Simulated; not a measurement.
**FeCu: the effect of target pressure**

FeCu:

```
Cu Fe
1.0
     1.43827   -1.98793    0.00000
     1.43827    1.98793    0.00000
     0.00000    0.00000    4.13814
Cu Fe
1 1
Direct
  0.50000 0.50000 0.50000
  0.00000 0.00000 0.00000
```

The cell comes from a database or a generator and needn't be the stable form of this composition.

Alike in all runs:

- Program: an electronic-structure code
- Task: relaxation of cell and atoms
- Functional: r2SCAN
- Potentials or basis: built-in PAW
- Cutoff: 500 eV (not typed: the program's choice for these potentials)
- k mesh: 11 × 11 × 7
- Occupations: fermi-dirac, width 0.05 eV
- Spin: collinear spin, ferromagnetic start
- Starting moments: [0.6, 3.0] μB

Each run relaxes the cell or the atoms first.

| target pressure | relaxed volume (Å³/atom) | moment (μB) |
| --- | --- | --- |
| 0 GPa | ? | ? |
| 2 GPa | 11.67 | 2.90 |
| 5 GPa | 11.47 | 2.88 |
| 10 GPa | 11.17 | 2.84 |
| 20 GPa | 10.70 | 2.80 |
| 30 GPa | 10.31 | 2.77 |

Task: What does the run with target pressure 0 GPa give?

Result: Relaxed volume 11.82 Å³/atom; moment 2.92 μB.

Worked out: In Murnaghan's law V^(-B') rises as a straight line in P. The other rows fit best with B' = 4.7, V0 = 11.81 Å³/atom and B0 = 158 GPa, which gives 11.81 Å³/atom at 0 GPa, against the run's 11.82. A parabola through the other rows of the moment, of slope -0.00823 μB per GPa there, extrapolates to 2.92 μB, against the run's 2.92.

Caveats: the magnetic or orbital state may not be the lowest; the plane-wave basis is chosen anew once the cell has moved, so the energies of steps on either side of that aren't comparable; the PAW data sets come from PBE, with cores solved anew for the run's functional, which leaves a small shift of forces and pressure.

Time and hardware: 6 timed runs behind this (r2SCAN cell relaxation; inputs of 2 atoms) took 3.2 to 4.1 min of wall time each (median 3.7 min), on 2 threads of Arm Neoverse V2. Launch command: `dft run input.yaml --threads 2 --pin off --max-ram 5632MiB --backend cpu --events-out ev --progress --plain --runs-dir out`. The hosts were shared, so the times are rough. The program was a development build.
